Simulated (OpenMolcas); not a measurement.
# Mn⁵⁺: CASSCF and CASPT2 terms and fine-structure levels

Which level of Mn⁵⁺ lies lowest, and where do the others fall? The reference wave functions come first, then spin-orbit coupling, then second-order correlation under several settings.

The numbers are computed with OpenMolcas 26.06 (state-averaged CASSCF and CASPT2, spin-orbit coupling by RASSI with atomic mean-field integrals), except any that are marked as measured or tabulated.

2 further runs of the same task are left out: 2 that didn't finish.

### Step 1. The atom as given

| Quantity | Value |
| --- | --- |
| Species | Mn⁵⁺ (manganese, Z = 25, 20 electrons) |
| Basis | ANO-RCC-VTZP [6s5p3d2f1g], 59 functions |
| Scalar Hamiltonian | X2C, point nucleus |
| Inactive shells | 1s 2s 2p 3s 3p |
| Active space | 2 electrons in 5 orbitals (3d) |
| Some configurations of this space | 3d² |
| Orbitals | optimised for each spin and parity, averaged over all roots |

Outer shells as boxes (Hund's rule):

3d2
```
3d [↑ ][↑ ][  ][  ][  ]
```

The work runs as a chain of OpenMolcas steps in one folder; each step below is one input file. Labels, J, g values, rates, χT and fits are worked out afterwards by a script from the matrices that RASSI stores.

### Step 2. GATEWAY and SEWARD: basis and integrals

Contents of a.inp:

```
&GATEWAY
Coord
1

Mn 0.0 0.0 0.0
Basis=ANO-RCC-VTZP
Group=XYZ
NoMove
AngMom=0.0 0.0 0.0
AMFI
RX2C
&SEWARD
```

Command:

```sh
> OMP_NUM_THREADS=1 MOLCAS_MEM=2252 MOLCAS_PROJECT=a pymolcas a.inp > a.log
```

What it wrote:

```text
Basis set label: MN.ANO-RCC...6S5P3D2F1G.

      Electronic valence basis set:
      ------------------
      Associated Effective Charge  25.000000 au
      Associated Actual Charge     25.000000 au
      Nuclear Model: Point charge

      Shell  nPrim  nBasis  Cartesian Spherical Contaminant
         s      21       6        X
         p      15       5        X
         d      10       3                 X
         f       6       2                 X
         g       4       1                 X
RX2C
                  Relativistic X2C integrals
                  Atomic mean-field integrals
```

### Step 3. An attempt that fails

Contents of a.inp:

```
&RASSCF
FileOrb=start.orb
Symmetry=1
Spin=3
nActEl=2 0 0
Inactive=3 6
Ras2=5 0
CIRoot=10 10 1
SDav=10
CIMx=300
Iter=5 100
PrWF=0.3
OrbListing=Nothing
MaxOrb=0
Atom
>>> COPY $Project.JobIph JOB001
```

It stopped with:

```text
 5   0
      RAS3 orbitals                              0   0
      Secondary orbitals                        22  23
      Deleted orbitals                           0   0
      Number of basis functions                 30  29
      Number of CSFs                            10
      Number of root(s) required                10
      Iter CI   SX   CI       RASSCF       Energy    max ROT     max BLB   max BLB  Level Ln srch  Step   QN
          iter iter root      energy       change     param      element    value   shift minimum  type update
 Nr of preliminary CI iterations:   1
      Total energies have been shifted. Add                -1000.00 au
        1   1    7    0  -150.26511677    0.00E+00  -2.67E-01*   6  12 2 -8.47E-01*  0.00   0.00    SX    NO
        2   1    8    0  -150.89913006   -6.34E-01*  2.19E-02    4  10 2  1.66E-01*  0.00   0.00    SX    NO
        3   1    7    0  -150.91262108   -1.35E-02* -9.14E-03    5  11 2 -3.17E-02*  0.00   0.00    SX    NO
        4   1    6    0  -150.91348373   -8.63E-04* -2.88E-03    4  10 2  1.19E-02*  0.00   0.00    SX    NO
        5   1    6    0  -150.91356726   -8.35E-05* -8.63E-04    6  12 2 -3.71E-03*  0.00   0.75    QN   YES
      No convergence after  5 iterations
        6   1    6    0  -150.91357745   -1.02E-05* -8.63E-04    8  21 1 -3.44E-05   0.00   0.75    QN   YES
      Natural orbitals and occupation numbers for root  1
      sym 1:   0.000000   0.924432   0.075568   0.075568   0.924432
      Natural orbitals and occupation numbers for root  2
      sym 1:   0.067951   0.000000   0.932049   0.067951   0.932049
      Natural orbitals and occupation numbers for root  3
      sym 1:   0.962253   0.037747   0.037747   0.962253  -0.000000
::    RASSCF root number  1 Total energy:  -1150.94283825
::    RASSCF root number  2 Total energy:  -1150.94283825
::    RASSCF root number  3 Total energy:  -1150.94283825
::    RASSCF root number  4 Total energy:  -1150.94283825
::    RASSCF root number  5 Total energy:  -1150.94283825
::    RASSCF root number  6 Total energy:  -1150.94283825
::    RASSCF root number  7 Total energy:  -1150.94283825
::    RASSCF root number  8 Total energy:  -1150.84530226
::    RASSCF root number  9 Total energy:  -1150.84530226
::    RASSCF root number 10 Total energy:  -1150.84530226
                  YZ=  3.4277E-03              ZZ=  5.2290E-01
--
  Molden files will not be produced
      Average orbitals are written to the RASORB file
--- Stop Module: rasscf at  /rc=_RC_NOT_CONVERGED_ ---
.#######################.
.# Convergence problem #.
.#######################.
```

The cause: The iteration limit is far too low, so the equations stop before they converge. The mended input follows.

### Step 4. CASSCF: triplets of even parity, 10 roots

Contents of a.inp:

```
&RASSCF
FileOrb=start.orb
Symmetry=1
Spin=3
nActEl=2 0 0
Inactive=3 6
Ras2=5 0
CIRoot=10 10 1
SDav=10
CIMx=300
Iter=120 100
PrWF=0.3
OrbListing=Nothing
MaxOrb=0
Atom
>>> COPY $Project.JobIph JOB001
```

start.orb holds the contracted functions of the basis, ordered by shell, or the orbitals of the step before.

What it wrote (excerpt; [...] marks lines left out):

```text
[...]
      Number of active orbitals                  5
[...]
      Spin quantum number                      1.0
[...]
      Active orbitals                            5   0
[...]
      Number of CSFs                            10
      Number of root(s) required                10
[...]
      Convergence after  7 iterations
[...]
      Natural orbitals and occupation numbers for root  1
      sym 1:   0.766801   0.766801   0.233199   0.233199  -0.000000
      Natural orbitals and occupation numbers for root  2
      sym 1:   0.214585   0.000000   0.785415   0.785415   0.214585
      Natural orbitals and occupation numbers for root  3
      sym 1:   0.000000   0.681454   0.318546   0.318546   0.681454
::    RASSCF root number  1 Total energy:  -1150.94283827
::    RASSCF root number  2 Total energy:  -1150.94283827
::    RASSCF root number  3 Total energy:  -1150.94283827
[...]
::    RASSCF root number  7 Total energy:  -1150.94283827
::    RASSCF root number  8 Total energy:  -1150.84530223
::    RASSCF root number  9 Total energy:  -1150.84530223
::    RASSCF root number 10 Total energy:  -1150.84530223
```

### Step 5. CASSCF: singlets of even parity, 15 roots

Contents of a.inp:

```
&RASSCF
FileOrb=start.orb
Symmetry=1
Spin=1
nActEl=2 0 0
Inactive=3 6
Ras2=5 0
CIRoot=15 15 1
SDav=15
CIMx=300
Iter=120 100
PrWF=0.3
OrbListing=Nothing
MaxOrb=0
Atom
>>> COPY $Project.JobIph JOB002
```

What it wrote (excerpt; [...] marks lines left out):

```text
[...]
      Number of active orbitals                  5
[...]
      Spin quantum number                      0.0
[...]
      Active orbitals                            5   0
[...]
      Number of CSFs                            15
      Number of root(s) required                15
[...]
      Convergence after  7 iterations
[...]
      Natural orbitals and occupation numbers for root  1
      sym 1:   0.475152   0.571429   0.376224   0.571429   0.005767
      Natural orbitals and occupation numbers for root  2
      sym 1:   0.055562   0.571429   0.547409   0.254172   0.571429
      Natural orbitals and occupation numbers for root  3
      sym 1:   0.079120   0.218092   0.571429   0.559931   0.571429
::    RASSCF root number  1 Total energy:  -1150.86109932
::    RASSCF root number  2 Total energy:  -1150.86109932
::    RASSCF root number  3 Total energy:  -1150.86109932
[...]
::    RASSCF root number 12 Total energy:  -1150.81607785
::    RASSCF root number 13 Total energy:  -1150.81607785
::    RASSCF root number 14 Total energy:  -1150.81607785
::    RASSCF root number 15 Total energy:  -1150.62999130
```

### Step 6. RASSI: spin-orbit coupling between the states

Contents of a.inp:

```
&RASSI
NrOfJobIphs=2 10 15
1 2 3 4 5 6 7 8 9 10
1 2 3 4 5 6 7 8 9 10 11 12 13 14 15
IphNames
JOB001
JOB002
EJob
SpinOrbit
DIPRint=1.0
SOCoupling=1000.0
Subsets=2
MEES
Property=10
'ANGMOM' 1 'ANGMOM' 2 'ANGMOM' 3 'MLTPL  1' 1 'MLTPL  1' 2 'MLTPL  1' 3
'AMFI' 1 'AMFI' 2 'AMFI' 3 'MLTPL  2' 6
SOProperty=3
'ANGMOM' 1 'ANGMOM' 2 'ANGMOM' 3
```

Command:

```sh
> OMP_NUM_THREADS=1 MOLCAS_MEM=2252 MOLCAS_PROJECT=a pymolcas a.inp > a.log
```

What it wrote:

```text
SPIN-FREE ENERGIES:
  (Shifted by EMIN (a.u.) =      -1150.9428382717)

 SF State       Relative EMIN(au)   Rel lowest level(eV)    D:o, cm**(-1)      L_eff

     1             0.0000000000        0.0000000000              0.0000         3.0
     2             0.0000000000        0.0000000000              0.0000         3.0
     3             0.0000000000        0.0000000000              0.0000         3.0
     4             0.0000000000        0.0000000000              0.0000         3.0
     5             0.0000000000        0.0000000000              0.0000         3.0
     6             0.0000000000        0.0000000000              0.0000         3.0
     7             0.0000000000        0.0000000000              0.0000         3.0
    11             0.0817389559        2.2242302990          17939.6272         2.0
    12             0.0817389559        2.2242302990          17939.6272         2.0
    13             0.0817389559        2.2242302990          17939.6272         2.0
    14             0.0817389559        2.2242302990          17939.6272         2.0
    15             0.0817389559        2.2242302990          17939.6272         2.0
    10             0.0975360445        2.6540909792          21406.6874         1.0
     8             0.0975360445        2.6540909792          21406.6874         1.0
     9             0.0975360445        2.6540909792          21406.6874         1.0
    16             0.1267604244        3.4493268703          27820.6974         4.0
    17             0.1267604244        3.4493268703          27820.6974         4.0
    18             0.1267604244        3.4493268703          27820.6974         4.0
    19             0.1267604244        3.4493268703          27820.6974         4.0
    20             0.1267604244        3.4493268703          27820.6974         4.0
    21             0.1267604244        3.4493268703          27820.6974         4.0
    22             0.1267604244        3.4493268703          27820.6974         4.0
    23             0.1267604244        3.4493268703          27820.6974         4.0
    24             0.1267604244        3.4493268703          27820.6974         4.0
    25             0.3128469755        8.5129998860          68661.9746         0.0
     Dipole printing threshold changed to   1.00000000E+00
Eigenvalues of complex Hamiltonian:
   -----------------------------------
  (Shifted by EMIN (a.u.) =      -1150.9428382717)

 SO State       Relative EMIN(au)   Rel lowest level(eV)    D:o, cm**(-1)     J-value

     1            -0.0045158435        0.0000000000              0.0000         1.7
     2            -0.0045158435        0.0000000000              0.0000         1.4
     3            -0.0045158435        0.0000000000              0.0000         1.7
     4            -0.0045158435        0.0000000000              0.0000         1.2
     5            -0.0045158435        0.0000000000              0.0000         1.8
     6            -0.0010960870        0.0930563154            750.5498         1.4
     7            -0.0010960870        0.0930563154            750.5498         2.3
     8            -0.0010960870        0.0930563154            750.5498         2.4
     9            -0.0010960870        0.0930563154            750.5498         2.8
    10            -0.0010960870        0.0930563154            750.5498         2.7
    11            -0.0010960870        0.0930563154            750.5498         2.0
    12            -0.0010960870        0.0930563154            750.5498         2.7
    13             0.0032500404        0.2113204663           1704.4145         2.3
    14             0.0032500404        0.2113204663           1704.4145         2.6
    15             0.0032500404        0.2113204663           1704.4145         3.4
    16             0.0032500404        0.2113204663           1704.4145         3.2
    17             0.0032500404        0.2113204663           1704.4145         3.7
    18             0.0032500404        0.2113204663           1704.4145         3.2
    19             0.0032500404        0.2113204663           1704.4145         3.7
    20             0.0032500404        0.2113204663           1704.4145         2.7
    21             0.0032500404        0.2113204663           1704.4145         3.5
    22             0.0812992444        2.3351475014          18834.2348         1.3
    23             0.0812992444        2.3351475014          18834.2348         1.8
    24             0.0812992444        2.3351475014          18834.2348         1.2
    25             0.0812992444        2.3351475014          18834.2348         1.8
    26             0.0812992444        2.3351475014          18834.2348         1.7
    27             0.0952137262        2.7137798417          21888.1105         0.0
    28             0.0964399575        2.7471472946          22157.2372         0.6
    29             0.0964399575        2.7471472946          22157.2372         0.6
    30             0.0964399575        2.7471472946          22157.2372         1.0
    31             0.0992033385        2.8223427231          22763.7292         1.8
    32             0.0992033385        2.8223427231          22763.7292         1.0
    33             0.0992033385        2.8223427231          22763.7292         2.0
    34             0.0992033385        2.8223427231          22763.7292         1.8
    35             0.0992033385        2.8223427231          22763.7292         1.0
    36             0.1267986449        3.5732492625          28820.1989         3.3
    37             0.1267986449        3.5732492625          28820.1989         3.7
    38             0.1267986449        3.5732492625          28820.1989         3.3
    39             0.1267986449        3.5732492625          28820.1989         3.0
    40             0.1267986449        3.5732492625          28820.1989         3.0
    41             0.1267986449        3.5732492625          28820.1989         2.9
Weights of the five most important spin-orbit-free states for each spin-orbit state.

 SO State  Total energy (au)           Spin-free states, spin, and weights
 -------------------------------------------------------------------------------------------------------
    1        -0.004516       3 1.0  0.2914    5 1.0  0.2004    6 1.0  0.1802    2 1.0  0.1352    4 1.0  0.0842
    2        -0.004516       7 1.0  0.2001    4 1.0  0.1627    5 1.0  0.1594    1 1.0  0.1369    6 1.0  0.1225
    3        -0.004516       1 1.0  0.1993    6 1.0  0.1726    5 1.0  0.1661    3 1.0  0.1543    7 1.0  0.1298
    4        -0.004516       1 1.0  0.3244    6 1.0  0.2179    7 1.0  0.1394    4 1.0  0.1378    2 1.0  0.1030
    5        -0.004516       2 1.0  0.3261    4 1.0  0.2063    7 1.0  0.1745    5 1.0  0.1435    3 1.0  0.1132
    6        -0.001096       7 1.0  0.5741    2 1.0  0.1379    4 1.0  0.1031    5 1.0  0.0701    3 1.0  0.0536
    7        -0.001096       7 1.0  0.2634    1 1.0  0.2345    4 1.0  0.2221    5 1.0  0.1268    2 1.0  0.0904
    8        -0.001096       6 1.0  0.3416    5 1.0  0.2072    3 1.0  0.1778    2 1.0  0.1153    1 1.0  0.0997
    9        -0.001096       2 1.0  0.4766    5 1.0  0.2422    1 1.0  0.0906    6 1.0  0.0808    3 1.0  0.0600
   10        -0.001096       4 1.0  0.4927    6 1.0  0.2125    5 1.0  0.1038    1 1.0  0.0723    2 1.0  0.0637
   11        -0.001096       6 1.0  0.2765    1 1.0  0.2137    5 1.0  0.1608    3 1.0  0.1461    2 1.0  0.0831
   12        -0.001096       3 1.0  0.4760    1 1.0  0.2666    7 1.0  0.0899    5 1.0  0.0891    2 1.0  0.0329
```

Time for these steps: 4.9 s (1 thread, shared host).

The roots that group into whole terms:

```
configuration  term  E (cm⁻¹)
          3d²    ³F       0.0
          3d²    ¹D     17940
          3d²    ³P     21407
          3d²    ¹G     27821
          3d²    ¹S     68662
```

Levels with spin-orbit coupling, from the RASSI matrices grouped by J:

| Configuration | Term | J | E (cm⁻¹) | g | Leading % |
| --- | --- | --- | --- | --- | --- |
| 3d² | ³F | 2 | 0.0 | 0.666 | 100 |
| 3d² | ³F | 3 | 751 | 1.084 | 100 |
| 3d² | ³F | 4 | 1704 | 1.251 | 100 |
| 3d² | ¹D | 2 | 18834 | 1.015 | 97 |
| 3d² | ³P | 0 | 21888 |  | 100 |
| 3d² | ³P | 1 | 22157 | 1.501 | 100 |
| 3d² | ³P | 2 | 22764 | 1.485 | 97 |
| 3d² | ¹G | 4 | 28820 | 1.000 | 100 |
| 3d² | ¹S | 0 | 69682 |  | 100 |

Orbitals of the lowest block:

```
shell     space  energy (hartree)  mean occupation  ⟨r²⟩ (bohr²)
   1s  inactive         -245.6107            2.000       0.00497
   2s  inactive          -32.7549            2.000        0.0909
   2p  inactive          -28.1026            6.000        0.0743
   3s  inactive           -6.8377            2.000         0.772
   3p  inactive           -5.3855            6.000         0.856
   3d      RAS2                              2.000         0.998
```

Transitions at CASSCF energies (vacuum wavelengths; branching counts decays inside the model space alone):

```
  upper    lower  type  λ (nm)   A (s-1)  branching %
3d² ¹S₀  3d² ³F₂    E2   143.5  1.25e-01          0.3
3d² ¹S₀  3d² ¹D₂    E2   196.7  4.36e+01         90.2
3d² ¹S₀  3d² ³P₁    M1   210.4  3.48e+00          7.2
3d² ¹S₀  3d² ³P₂    E2   213.1  1.12e+00          2.3
3d² ¹G₄  3d² ³F₃    M1   356.3  1.39e-01         39.8
3d² ¹G₄  3d² ³F₄    M1   368.8  2.09e-01         59.8
3d² ³P₂  3d² ³F₂    E2   439.3  8.27e-03          2.6
3d² ³P₂  3d² ³F₂    M1   439.3  3.47e-03          1.1
3d² ³P₁  3d² ³F₂    E2   451.3  9.04e-02         33.4
3d² ³P₂  3d² ³F₃    E2   454.3  5.13e-02         16.4
3d² ³P₂  3d² ³F₃    M1   454.3  1.30e-02          4.2
3d² ³P₀  3d² ³F₂    E2   456.9  2.57e-01        100.0
3d² ³P₁  3d² ³F₃    E2   467.1  1.53e-01         56.5
3d² ³P₂  3d² ³F₄    E2   474.8  1.57e-01         50.3
3d² ¹D₂  3d² ³F₂    M1   530.9  1.83e-01         36.2
3d² ¹D₂  3d² ³F₃    M1     553  3.19e-01         63.2
3d² ¹D₂  3d² ³F₄    E2   583.8  2.15e-03          0.4
3d² ³P₂  3d² ¹D₂    M1    2545  7.63e-02         24.4
3d² ³P₁  3d² ¹D₂    M1    3009  2.64e-02          9.8
3d² ³F₄  3d² ³F₃    M1   10480  1.76e-02        100.0
3d² ³F₃  3d² ³F₂    M1   13320  1.09e-02        100.0
3d² ³P₂  3d² ³P₁    M1   16490  2.93e-03          0.9
```

(Continued in part 2 of 2.)
